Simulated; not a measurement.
# In: a jump of B

Aim: the barrier when interstitial B hops to an equivalent place in In, in a supercell of 16 host sites. The ends are relaxed and joined by a climbing-image nudged elastic band.

Computed with an electronic-structure code (DFT PBE, scalar-relativistic, plane waves, PAW, unless a step's input says otherwise).

**1. The system as given**

It takes space group I4/mmm (No. 139, tetragonal). The conventional cell has a = 3.389 Å, b = 3.389 Å, c = 4.595 Å, α = 90.00°, β = 90.00°, γ = 90.00°. Around In (site symmetry 4/mmm) lie 12 In at 3.32 to 3.39 Å.

Coordinates:

```xyz
1
Lattice="-1.6947 1.6947 2.2974 1.6947 -1.6947 2.2974 1.6947 1.6947 -2.2974" Properties=species:S:1:pos:R:3 pbc="T T T"
In    0.0000    0.0000    0.0000
```

Source of the structure: the Materials Project (structure only).

**2. A first look at the start**

input.yaml reads:

```yaml
crystal:
  lattice:
    - [-1.6947072674, 1.6947072674, 2.2973723912]
    - [1.6947072674, -1.6947072674, 2.2973723912]
    - [1.6947072674, 1.6947072674, -2.2973723912]
  atoms:
    - { symbol: In, position: [0.0, 0.0, 0.0] }
basis:
  ecutwfc: 420
kpoints:
  mp_grid: { grid: [8, 8, 8] }
hamiltonian:
  xc: pbe
scf:
  occupations: { method: gaussian, width: 0.1 }
output:
  forces: true
  stress: true
  eigenvalues: true
```

The run is started by

```
$ dft run input.yaml --threads 4 --pin off --max-ram 8192MiB --backend cpu --events-out ev --progress --plain --runs-dir out
```

The log of the run, shortened:

```text
Warning: RAYON_NUM_THREADS=4 ignored (pool sized by the plan → 4); use --threads N
[...]
Pseudopotentials: kind: paw
Pseudopotential: In, paw, valence charge 13, recommended cutoff 420 eV (normal), In.paw
Functional definition: PBE
[...]
Crystal: 1 atoms, lattice volume = 26.393 Å³
Basis set: ecut = 420 eV, 535 PW (Γ), exchange–correlation on 48×48×48 points (8 copies of the dense FFT grid, shifted against one another)
Bands: 11, of which v1, the nominal top of the filled ones, is band 7 counted from 1 (6 counted from 0)
Symmetry: 16 space group operations
Space group: I4/mmm (ITA 139), of the structure as read, at distance tolerance 3.0e-5 Å
k-points: 59 of 512
[...]
SCF iter   1: F=—  HF=-5597.822488 eV  |F-HF|=—  |Δ(HF+E_count)|=         —  Δρ=1.11e-3  dr2=2.48e-4  ethr=1.77e-3  ⟨swp⟩=4.9  Hψ=3819  notcnv=0
[...]
SCF iter   7: F=-5597.822066 eV  HF=-5597.822066 eV  |F-HF|=2.77e-8  |Δ(HF+E_count)|=   2.89e-7  Δρ=1.24e-5  dr2=2.24e-8  ethr=7.69e-10  ⟨swp⟩=4.7  Hψ=2661  notcnv=0
[...]
SCF converged after 7 iterations
Free energy (F): -5597.822066 eV
[...]
E sigma→0 (E₀):  -5597.819857 eV
Entropy (-TS):   -0.004417 eV (-4.417 meV/atom)
Fermi energy:    10.218110 eV
[...]
--- Forces (eV/Å), atoms counted from 1 ---
  atom   1  In     0.00000000     0.00000000     0.00000000
[...]
--- Stress (GPa, compression-positive) ---
        2.610168      -0.000000       0.000000
       -0.000000       2.610168       0.000000
        0.000000       0.000000      -0.157998
  P = ⅓ Tr σ = 1.6874 GPa (16.874 kbar)
--- Band table (eV; the first three rows and the last of 59) ---
  k-point 0: bands = ["-4.5103", "-4.5103", "-4.4544", "-4.3506", "-4.3001", "0.6524", "20.5659", "20.6799", "20.6799", "21.6461", "24.0308"]
[...]
```

Run time: 0.36 s. Hardware: 4 threads of Arm Neoverse V2, shared host; peak memory 0.28 GiB.

The probe gives pressure 1.7 GPa, largest force 0.00 eV/Å, gap on this mesh none (metal). By this gap the next run takes a mesh of 18×18×18.

**3. Full relaxation**

input.yaml: that of step 2 with these lines changed.

```diff
@@ -10,3 +10,3 @@
 kpoints:
-  mp_grid: { grid: [8, 8, 8] }
+  mp_grid: { grid: [18, 18, 18] }
 hamiltonian:
@@ -19 +19,6 @@
   eigenvalues: true
+relax:
+  adjacent_minimum: "off"
+  f_tol: 0.005
+  max_steps: 80
+  cell: { stress_tol: 0.05 }
```

The run is started by

```
$ dft run input.yaml --threads 4 --pin off --max-ram 8192MiB --backend cpu --events-out ev --progress --plain --runs-dir out
```

The log of the run:

```text
Warning: RAYON_NUM_THREADS=4 ignored (pool sized by the plan → 4); use --threads N
Engine: dft, aarch64-unknown-linux-gnu
[... 3 set-up lines as earlier in the session ...]
  parameter kappa = 0.804
  parameter beta = 0.06672455060314922
  exchange = pbe_x(kappa = kappa, mu = beta*pi^2/3)
  correlation = pbe_c(beta = beta)
Crystal: 1 atoms, lattice volume = 26.393 Å³
Basis set: ecut = 420 eV, 535 PW (Γ), exchange–correlation on 48×48×48 points (8 copies of the dense FFT grid, shifted against one another)
Bands: 11, of which v1, the nominal top of the filled ones, is band 7 counted from 1 (6 counted from 0)
[... 2 set-up lines as earlier in the session ...]
k-points: 480 of 5832
Non-local potential: In, projectors of the file, l = 0: 2, l = 1: 2, l = 2: 2, l = 3: 2
PAW form: soft (Blöchl's): semilocal exchange-correlation on the pseudo side does not see the compensation charge
PAW one-centre angular grid: In, 590 points (default); XC on 64 Gauss nodes
Initial density: superposition of atomic densities (neutral atoms: chi_scale 0, normalization atom), corrected by the library's trained network
Initial wavefunctions: pseudopotential atomic-orbital guess
Functional: x = pbe(κ = 0.804, μ = 0.2195149727645171), c = pbe(β = 0.06672455060314922)
SCF iter   1: F=—  HF=-5597.841815 eV  |F-HF|=—  |Δ(HF+E_count)|=         —  Δρ=1.06e-3  dr2=2.08e-4  ethr=1.77e-3  ⟨swp⟩=4.9  Hψ=31052  notcnv=0
preconditioner: auto → none  [metal: Δε(μ)=0.025 eV  Ē_g=19.665 eV  σ=0.100 eV  W_gap=0.14  n_scr=8 (ndim 8)  ℏωp=26.1 eV  f_vac=0.000  D(μ)=0.41/eV (n_scr^D=0)  sad-step TF]
SCF iter   2: F=—  HF=-5597.841392 eV  |F-HF|=—  |Δ(HF+E_count)|=   4.22e-4  Δρ=5.94e-4  dr2=9.67e-5  ethr=1.60e-6  ⟨swp⟩=2.1  Hψ=11635  notcnv=0
SCF iter   3: F=—  HF=-5597.841425 eV  |F-HF|=—  |Δ(HF+E_count)|=   3.31e-5  Δρ=5.15e-4  dr2=4.63e-5  ethr=7.44e-7  ⟨swp⟩=2.0  Hψ=8178  notcnv=0
SCF iter   4: F=—  HF=-5597.841402 eV  |F-HF|=—  |Δ(HF+E_count)|=   2.37e-5  Δρ=1.51e-4  dr2=3.73e-6  ethr=3.56e-7  ⟨swp⟩=2.3  Hψ=8179  notcnv=0
SCF iter   5: F=—  HF=-5597.841401 eV  |F-HF|=—  |Δ(HF+E_count)|=   5.44e-7  Δρ=1.37e-4  dr2=3.00e-6  ethr=2.87e-8  ⟨swp⟩=2.0  Hψ=8179  notcnv=0
SCF iter   6: F=—  HF=-5597.841400 eV  |F-HF|=—  |Δ(HF+E_count)|=   1.35e-6  Δρ=6.92e-5  dr2=7.51e-7  ethr=2.31e-8  ⟨swp⟩=2.0  Hψ=7549  notcnv=0
SCF iter   7: F=-5597.841399 eV  HF=-5597.841399 eV  |F-HF|=5.48e-8  |Δ(HF+E_count)|=   4.41e-7  Δρ=1.67e-5  dr2=4.35e-8  ethr=7.69e-10  ⟨swp⟩=4.7  Hψ=21518  notcnv=0
SCF 1 converged in 7 iterations: F = -5597.841399 eV  dr2 = 4.35e-8
relax step   1: F+E_penalty+E_count = -5597.84139931 eV  Δ(F+E_penalty+E_count) = +0.000e0 eV  max|allowed force component| = 0.000e0 eV/Å  Δτ_max = 0.0000 Å  P = +1.576 GPa  Ω = 26.393 Å³  (7 SCF iters, dr2 threshold 1.00e-7 eV, accepted)
Crystal: 1 atoms, lattice volume = 27.310 Å³
Initial density: handed on by an earlier stage of this run
Initial wavefunctions: those handed on with the density
iter 1 solved again at ethr=1.03e-6 eV; its pass at ethr=3.10e-3 eV (dr2=1.34e-4 eV) is discarded
SCF iter   1: F=—  HF=-5597.846588 eV  |F-HF|=—  |Δ(HF+E_count)|=         —  Δρ=6.63e-4  dr2=1.52e-4  ethr=1.03e-6  ⟨swp⟩=2.1  Hψ=48079  notcnv=0
preconditioner: auto → none  [metal: Δε(μ)=0.019 eV  Ē_g=19.494 eV  σ=0.100 eV  W_gap=0.11  n_scr=8 (ndim 8)  ℏωp=25.6 eV  f_vac=0.000  D(μ)=0.39/eV (n_scr^D=0)]
SCF iter   2: F=—  HF=-5597.846547 eV  |F-HF|=—  |Δ(HF+E_count)|=   4.05e-5  Δρ=3.86e-4  dr2=2.14e-5  ethr=1.03e-6  ⟨swp⟩=2.4  Hψ=8712  notcnv=0
SCF iter   3: F=—  HF=-5597.846547 eV  |F-HF|=—  |Δ(HF+E_count)|=   5.33e-7  Δρ=9.65e-5  dr2=1.93e-6  ethr=1.65e-7  ⟨swp⟩=1.0  Hψ=5280  notcnv=0
SCF iter   4: F=-5597.846547 eV  HF=-5597.846547 eV  |F-HF|=2.60e-9  |Δ(HF+E_count)|=   1.38e-7  Δρ=5.95e-6  dr2=7.03e-9  ethr=7.69e-10  ⟨swp⟩=4.6  Hψ=29433  notcnv=0
SCF 2 converged in 4 iterations: F = -5597.846547 eV  dr2 = 7.03e-9
relax step   2: F+E_penalty+E_count = -5597.84654689 eV  Δ(F+E_penalty+E_count) = -5.148e-3 eV  max|allowed force component| = 0.000e0 eV/Å  Δτ_max = 0.0000 Å  P = +0.221 GPa  Ω = 27.310 Å³  energy of the carried Pulay correction = -2.421e-4 eV  (4 SCF iters, dr2 threshold 1.00e-7 eV, accepted)
Crystal: 1 atoms, lattice volume = 27.529 Å³
iter 1 solved again at ethr=9.14e-8 eV; its pass at ethr=3.10e-3 eV (dr2=1.19e-5 eV) is discarded
SCF iter   1: F=—  HF=-5597.847181 eV  |F-HF|=—  |Δ(HF+E_count)|=         —  Δρ=1.98e-4  dr2=1.10e-5  ethr=9.14e-8  ⟨swp⟩=2.8  Hψ=47062  notcnv=0
preconditioner: auto → none  [metal: Δε(μ)=0.003 eV  Ē_g=19.437 eV  σ=0.100 eV  W_gap=0.02  n_scr=8 (ndim 8)  ℏωp=25.5 eV  f_vac=0.000  D(μ)=0.38/eV (n_scr^D=0)]
SCF iter   2: F=—  HF=-5597.847180 eV  |F-HF|=—  |Δ(HF+E_count)|=   1.18e-6  Δρ=1.12e-4  dr2=1.87e-6  ethr=8.44e-8  ⟨swp⟩=2.5  Hψ=8627  notcnv=0
SCF iter   3: F=—  HF=-5597.847181 eV  |F-HF|=—  |Δ(HF+E_count)|=   4.46e-7  Δρ=2.55e-5  dr2=1.46e-7  ethr=1.44e-8  ⟨swp⟩=1.0  Hψ=5280  notcnv=0
SCF iter   4: F=-5597.847181 eV  HF=-5597.847181 eV  |F-HF|=4.28e-10  |Δ(HF+E_count)|=   3.85e-8  Δρ=2.16e-6  dr2=8.29e-10  ethr=7.69e-10  ⟨swp⟩=5.6  Hψ=23011  notcnv=0
SCF 3 converged in 4 iterations: F = -5597.847181 eV  dr2 = 8.29e-10
relax step   3: F+E_penalty+E_count = -5597.84718070 eV  Δ(F+E_penalty+E_count) = -6.338e-4 eV  max|allowed force component| = 0.000e0 eV/Å  Δτ_max = 0.0000 Å  P = -0.061 GPa  Ω = 27.529 Å³  energy of the carried Pulay correction = -2.983e-4 eV  (4 SCF iters, dr2 threshold 1.00e-7 eV, accepted)
Crystal: 1 atoms, lattice volume = 27.615 Å³
iter 1 solved again at ethr=8.29e-8 eV; its pass at ethr=3.10e-3 eV (dr2=1.08e-5 eV) is discarded
SCF iter   1: F=—  HF=-5597.847573 eV  |F-HF|=—  |Δ(HF+E_count)|=         —  Δρ=2.12e-4  dr2=9.98e-6  ethr=8.29e-8  ⟨swp⟩=2.4  Hψ=47073  notcnv=0
preconditioner: auto → none  [metal: Δε(μ)=0.007 eV  Ē_g=19.418 eV  σ=0.100 eV  W_gap=0.04  n_scr=8 (ndim 8)  ℏωp=25.5 eV  f_vac=0.000  D(μ)=0.44/eV (n_scr^D=0)]
SCF iter   2: F=—  HF=-5597.847575 eV  |F-HF|=—  |Δ(HF+E_count)|=   1.80e-6  Δρ=1.09e-4  dr2=2.33e-6  ethr=7.68e-8  ⟨swp⟩=1.0  Hψ=5280  notcnv=0
SCF iter   3: F=-5597.847576 eV  HF=-5597.847576 eV  |F-HF|=7.35e-8  |Δ(HF+E_count)|=   1.00e-6  Δρ=2.10e-5  dr2=9.59e-8  ethr=7.69e-10  ⟨swp⟩=4.0  Hψ=26372  notcnv=0
SCF 4 converged in 3 iterations: F = -5597.847576 eV  dr2 = 9.59e-8
relax step   4: F+E_penalty+E_count = -5597.84757567 eV  Δ(F+E_penalty+E_count) = -3.950e-4 eV  max|allowed force component| = 0.000e0 eV/Å  Δτ_max = 0.0000 Å  P = -0.168 GPa  Ω = 27.615 Å³  energy of the carried Pulay correction = -3.204e-4 eV  (3 SCF iters, dr2 threshold 1.00e-7 eV, accepted)
Crystal: 1 atoms, lattice volume = 27.488 Å³
iter 1 solved again at ethr=1.09e-7 eV; its pass at ethr=3.10e-3 eV (dr2=1.41e-5 eV) is discarded
SCF iter   1: F=—  HF=-5597.847753 eV  |F-HF|=—  |Δ(HF+E_count)|=         —  Δρ=1.25e-4  dr2=4.08e-6  ethr=1.09e-7  ⟨swp⟩=3.0  Hψ=45020  notcnv=0
preconditioner: auto → none  [metal: Δε(μ)=0.014 eV  Ē_g=19.442 eV  σ=0.100 eV  W_gap=0.08  n_scr=8 (ndim 8)  ℏωp=25.5 eV  f_vac=0.000  D(μ)=0.46/eV (n_scr^D=0)]
SCF iter   2: F=—  HF=-5597.847753 eV  |F-HF|=—  |Δ(HF+E_count)|=   2.02e-7  Δρ=6.75e-5  dr2=8.64e-7  ethr=3.14e-8  ⟨swp⟩=2.0  Hψ=7840  notcnv=0
SCF iter   3: F=-5597.847754 eV  HF=-5597.847754 eV  |F-HF|=3.22e-8  |Δ(HF+E_count)|=   2.26e-7  Δρ=1.37e-5  dr2=4.98e-8  ethr=7.69e-10  ⟨swp⟩=4.0  Hψ=27072  notcnv=0
SCF 5 converged in 3 iterations: F = -5597.847754 eV  dr2 = 4.98e-8
relax step   5: F+E_penalty+E_count = -5597.84775355 eV  Δ(F+E_penalty+E_count) = -1.779e-4 eV  max|allowed force component| = 0.000e0 eV/Å  Δτ_max = 0.0000 Å  P = -0.003 GPa  Ω = 27.488 Å³  energy of the carried Pulay correction = -2.885e-4 eV  (3 SCF iters, dr2 threshold 1.00e-7 eV, accepted)
Crystal: 1 atoms, lattice volume = 27.474 Å³
Basis set: ecut = 420 eV, 537 PW (Γ), exchange–correlation on 48×48×48 points (8 copies of the dense FFT grid, shifted against one another)
iter 1 solved again at ethr=6.93e-8 eV; its pass at ethr=3.10e-3 eV (dr2=9.01e-6 eV) is discarded
SCF iter   1: F=—  HF=-5597.847785 eV  |F-HF|=—  |Δ(HF+E_count)|=         —  Δρ=9.12e-5  dr2=2.10e-6  ethr=6.93e-8  ⟨swp⟩=3.2  Hψ=45017  notcnv=0
preconditioner: auto → none  [metal: Δε(μ)=0.004 eV  Ē_g=19.446 eV  σ=0.100 eV  W_gap=0.02  n_scr=8 (ndim 8)  ℏωp=25.5 eV  f_vac=0.000  D(μ)=0.47/eV (n_scr^D=0)]
SCF iter   2: F=—  HF=-5597.847785 eV  |F-HF|=—  |Δ(HF+E_count)|=   3.72e-7  Δρ=4.57e-5  dr2=4.85e-7  ethr=1.62e-8  ⟨swp⟩=1.0  Hψ=5280  notcnv=0
SCF iter   3: F=—  HF=-5597.847786 eV  |F-HF|=—  |Δ(HF+E_count)|=   1.61e-7  Δρ=9.05e-6  dr2=1.76e-8  ethr=3.73e-9  ⟨swp⟩=2.2  Hψ=7604  notcnv=0
SCF iter   4: F=-5597.847786 eV  HF=-5597.847786 eV  |F-HF|=9.28e-11  |Δ(HF+E_count)|=   6.31e-9  Δρ=1.34e-6  dr2=2.89e-10  ethr=4.88e-11  ⟨swp⟩=5.0  Hψ=23359  notcnv=0
SCF 6 converged in 4 iterations: F = -5597.847786 eV  dr2 = 2.89e-10
relax step   6: F+E_penalty+E_count = -5597.84778564 eV  Δ(F+E_penalty+E_count) = -3.208e-5 eV  max|allowed force component| = 0.000e0 eV/Å  Δτ_max = 0.0000 Å  P = +0.015 GPa  Ω = 27.474 Å³  energy of the carried Pulay correction = -2.853e-4 eV  (4 SCF iters, dr2 threshold 6.35e-9 eV, accepted)
Initial wavefunctions: pseudopotential atomic-orbital guess (no wavefunctions were taken with the density)
iter 1 solved again at ethr=5.40e-8 eV; its pass at ethr=3.10e-3 eV (dr2=7.02e-6 eV) is discarded
SCF iter   1: F=—  HF=-5597.848036 eV  |F-HF|=—  |Δ(HF+E_count)|=         —  Δρ=8.21e-5  dr2=3.50e-7  ethr=5.40e-8  ⟨swp⟩=3.6  Hψ=47008  notcnv=0
preconditioner: auto → none  [metal: Δε(μ)=0.004 eV  Ē_g=19.447 eV  σ=0.100 eV  W_gap=0.02  n_scr=8 (ndim 8)  ℏωp=25.5 eV  f_vac=0.000  D(μ)=0.47/eV (n_scr^D=0)]
SCF iter   2: F=—  HF=-5597.848036 eV  |F-HF|=—  |Δ(HF+E_count)|=   7.53e-8  Δρ=3.64e-5  dr2=6.72e-8  ethr=2.69e-9  ⟨swp⟩=2.0  Hψ=7761  notcnv=0
SCF iter   3: F=—  HF=-5597.848036 eV  |F-HF|=—  |Δ(HF+E_count)|=   1.01e-7  Δρ=8.86e-6  dr2=3.50e-9  ethr=5.17e-10  ⟨swp⟩=2.3  Hψ=6609  notcnv=0
SCF iter   4: F=—  HF=-5597.848036 eV  |F-HF|=—  |Δ(HF+E_count)|=   7.46e-9  Δρ=1.02e-6  dr2=9.43e-11  ethr=2.69e-11  ⟨swp⟩=2.0  Hψ=8398  notcnv=0
SCF iter   5: F=-5597.848036 eV  HF=-5597.848036 eV  |F-HF|=1.82e-12  |Δ(HF+E_count)|=  1.23e-10  Δρ=4.32e-8  dr2=2.76e-13  ethr=1.00e-12  ⟨swp⟩=6.0  Hψ=21078  notcnv=0
SCF 7 converged in 5 iterations: F = -5597.848036 eV  dr2 = 2.76e-13
relax step   7: F+E_penalty+E_count = -5597.84803624 eV  Δ(F+E_penalty+E_count) = -2.506e-4 eV  max|allowed force component| = 0.000e0 eV/Å  Δτ_max = 0.0000 Å  P = +0.008 GPa  Ω = 27.474 Å³  stress off target by 1.38e-2 GPa  SCF on the basis re-selected at this cell (its energy is not comparable with the rows above)  (5 SCF iters)
basis re-selected at this cell: Δ(F+E_penalty+E_count) = -2.506e-4 eV, ΔP = -0.007 GPa vs the last step (what re-selecting the basis moved, of the pressure what is left beyond the Pulay correction that the steps carried, after the strain that the cell walked since its last selection, with what the two solves' SCF thresholds leave and, on support functions, any second-order correction that the steps lacked; it is no measure of the basis error at this ecutwfc). This SCF's stress stands 1.38e-2 GPa from its target on what of the cell is left free (relax.cell.stress_tol is 5.00e-2 GPa) and its largest allowed force component is 0.00e0 eV/Å (relax.f_tol is 5.00e-3 eV/Å): within both
SCF converged after 5 iterations
Free energy (F): -5597.848036 eV
Harris-Foulkes:  -5597.848036 eV  (|F-HF|=1.82e-12)
Internal energy: -5597.845694 eV  (E = F + TS)
E sigma→0 (E₀):  -5597.846865 eV
Entropy (-TS):   -0.002342 eV (-2.342 meV/atom)
Fermi energy:    9.585505 eV
--- Per-component energies (eV) ---
  E_band       = -31.437467
  E_kinetic    = 240.837695
  E_local      = -1104.590589  (includes V_loc(G=0)·N_el)
  E_nonlocal   = 366.032800
  E_hartree    = 432.363654
  E_xc         = -215.814338
  E_vxc        = -99.711666  (∫ρ·V_xc dr)
  E_paw        = -4151.999238  (= ΣΔE_a)
  E_vpaw       = -298.733030  (= ΣTr[D̂ρ^β])
  E_aug_tail   = 0.000025  (compensation charges beyond the density's cutoff)
  E_ewald      = -1164.675704
  E_smearing   = -0.002342  (= −TS)
  E_closure    = 0.000000  (closes the sum)
  Σ components = -5597.848036   (vs F -5597.848036, Δ=0.00e0)
--- Forces (eV/Å), atoms counted from 1 ---
  atom   1  In     0.00000000     0.00000000     0.00000000
  max |Σ_I F_I| component: 2.47e-32 eV/Å
--- Stress (GPa, compression-positive) ---
        0.004970      -0.000000       0.000000
       -0.000000       0.004970       0.000000
        0.000000       0.000000       0.013786
  P = ⅓ Tr σ = 0.0079 GPa (0.079 kbar)
--- Band table (eV; the first three rows and the last of 480) ---
  k-point 0: bands = ["-5.0018", "-5.0018", "-5.0011", "-4.8525", "-4.8516", "0.3742", "19.7219", "19.7235", "19.7235", "20.9916", "23.1621"]
  k-point 1: bands = ["-5.0075", "-4.9928", "-4.9921", "-4.8580", "-4.8481", "0.4607", "19.1803", "19.1819", "19.3927", "20.5494", "23.7562"]
  k-point 2: bands = ["-5.0238", "-4.9665", "-4.9659", "-4.8755", "-4.8372", "0.7212", "18.1256", "18.1274", "18.6064", "19.7792", "22.8039"]
  k-point 479: bands = ["-5.1883", "-5.1049", "-4.7256", "-4.6798", "-4.6798", "7.4111", "7.5320", "13.5140", "13.5140", "16.7002", "16.9802"]
--- Relaxed structure (6 steps of the walk, 6 accepted, 1 SCFs on fresh bases) ---
  F+E_penalty+E_count = -5597.84803624 eV   max|allowed force component| = 0.000e0 eV/Å   (the final SCF, on the basis selected at the relaxed cell)
  cell:  # Å, volume = 27.4745 Å³
    - [-1.6938650576562415, 1.6938650576562415, 2.393931368114375]
    - [1.6938650576562415, -1.6938650576562415, 2.393931368114375]
    - [1.6938650576562415, 1.6938650576562415, -2.393931368114375]
  atoms:
    - { symbol: In, position: [0.0, 0.0, 0.0] }
```

Run time: 13 s. Hardware: 4 threads of Arm Neoverse V2, shared host; peak memory 0.45 GiB.

Relaxation path:

```
step  energy from step 1 (eV/cell)  largest force component (eV/Å)  pressure (GPa)  volume (Å³)
   1                        0.0000                          0.0000            1.58        26.39
   2                       -0.0051                          0.0000            0.22        27.31
   3                       -0.0058                          0.0000           -0.06        27.53
   4                       -0.0062                          0.0000           -0.17        27.62
   5                       -0.0064                          0.0000            0.00        27.49
   6                       -0.0064                          0.0000            0.01        27.47
   7                       -0.0066                          0.0000            0.01        27.47
```

Step 1 is the start. Step 7 repeats the geometry before it on a plane-wave basis chosen anew for that cell, so its energy need not be comparable with the rows above.

Lengths and angles in the start's conventional setting:

|  | before | after | change |
| --- | --- | --- | --- |
| a (Å) | 3.389 | 3.388 | 0.0 % |
| b (Å) | 3.389 | 3.388 | 0.0 % |
| c (Å) | 4.595 | 4.788 | +4.2 % |
| volume (Å³/atom) | 26.39 | 27.47 | +4.1 % |
| shortest distance (Å) | 3.320 | 3.387 | +2.0 % |
| space group (0.01 Å) | I4/mmm | Fm-3m | changed |

The run keeps the 16 symmetry operations of the start, so it could not have lowered the symmetry.

**4. The defect cell, relaxed**

The supercell's rows are -1 1 2; -1 -3 -2; 3 1 2 in vectors of the relaxed cell. Atom 17 is the B that will move.

input.yaml reads:

```yaml
crystal:
  lattice:
    - [6.7754602306, 0.0, -4.7878627362]
    - [-6.7754602306, 0.0, -4.7878627362]
    - [0.0, 6.7754602306, 4.7878627362]
  atoms:
    - { symbol: In, position: [0.25, 0.75, 0.0] }
    - { symbol: In, position: [0.5, 0.5, 0.0] }
    - { symbol: In, position: [0.75, 0.25, 0.0] }
    - { symbol: In, position: [0.0, 0.75, 0.25] }
    - { symbol: In, position: [0.25, 0.5, 0.25] }
    - { symbol: In, position: [0.75, 0.75, 0.5] }
    - { symbol: In, position: [0.0, 0.0, 0.0] }
    - { symbol: In, position: [0.5, 0.25, 0.25] }
    - { symbol: In, position: [0.75, 0.0, 0.25] }
    - { symbol: In, position: [0.0, 0.5, 0.5] }
    - { symbol: In, position: [0.5, 0.75, 0.75] }
    - { symbol: In, position: [0.25, 0.25, 0.5] }
    - { symbol: In, position: [0.75, 0.5, 0.75] }
    - { symbol: In, position: [0.5, 0.0, 0.5] }
    - { symbol: In, position: [0.0, 0.25, 0.75] }
    - { symbol: In, position: [0.25, 0.0, 0.75] }
    - { symbol: B, position: [0.7556991752, 0.7358313742, 0.9970777617] }
basis:
  ecutwfc: 420
  xc_grid: 2
kpoints:
  mp_grid: { grid: [4, 4, 4], shift: [0.5, 0.5, 0.5] }
hamiltonian:
  xc: pbe
scf:
  occupations: { method: gaussian, width: 0.1 }
output:
  forces: true
  stress: false
  eigenvalues: true
  write_density: true
  write_potential: true
  elf: true
  volumetric_format: npy
relax:
  adjacent_minimum: "off"
  f_tol: 0.02
  max_steps: 60
```

The run is started by

```
$ dft run input.yaml --threads 4 --pin off --max-ram 8192MiB --backend cpu --events-out ev --progress --plain --runs-dir out
```

The log of the run, shortened:

```text
Warning: RAYON_NUM_THREADS=4 ignored (pool sized by the plan → 4); use --threads N
[...]
[... 2 set-up lines as earlier in the session ...]
Pseudopotential: B, paw, valence charge 3, recommended cutoff 420 eV (normal), B.paw
[... 1 set-up line as earlier in the session ...]
[...]
Crystal: 17 atoms, lattice volume = 439.592 Å³
Basis set: ecut = 420 eV, 8589 PW (Γ), exchange–correlation on 120×120×120 points (8 copies of the dense FFT grid, shifted against one another)
Bands: 127, of which v1, the nominal top of the filled ones, is band 106 counted from 1 (105 counted from 0)
Symmetry: 1 space group operations
Space group: P1 (ITA 1), of the structure as read, at distance tolerance 7.6e-5 Å
k-points: 32 of 64 (time reversal used)
[...]
relax step   5: F+E_penalty+E_count = -89719.26324419 eV  Δ(F+E_penalty+E_count) = -1.156e-7 eV  max|allowed force component| = 9.190e-3 eV/Å  Δτ_max = 0.0000 Å  (3 SCF iters, accepted)
SCF converged after 3 iterations
Free energy (F): -89719.263244 eV
[...]
E sigma→0 (E₀):  -89719.245394 eV
Entropy (-TS):   -0.035700 eV (-2.100 meV/atom)
Fermi energy:    9.812712 eV
[...]
--- Forces (eV/Å), atoms counted from 1 ---
  atom   1  In    -0.00064301    -0.00028683     0.00074710
  atom   2  In    -0.00313361     0.00051335    -0.00181774
  atom   3  In    -0.00071500    -0.00026671    -0.00080166
  atom   4  In    -0.00444894    -0.00073095    -0.00059732
  atom   5  In     0.00455730    -0.00119451     0.00104842
  atom   6  In     0.00086791    -0.00008130     0.00014783
  atom   7  In    -0.00335643     0.00054123     0.00062379
  atom   8  In     0.00529066    -0.00011933     0.00078493
[...]
--- Band table (eV; the first three rows and the last of 32) ---
```

(Part 1 of 2 ends here.)
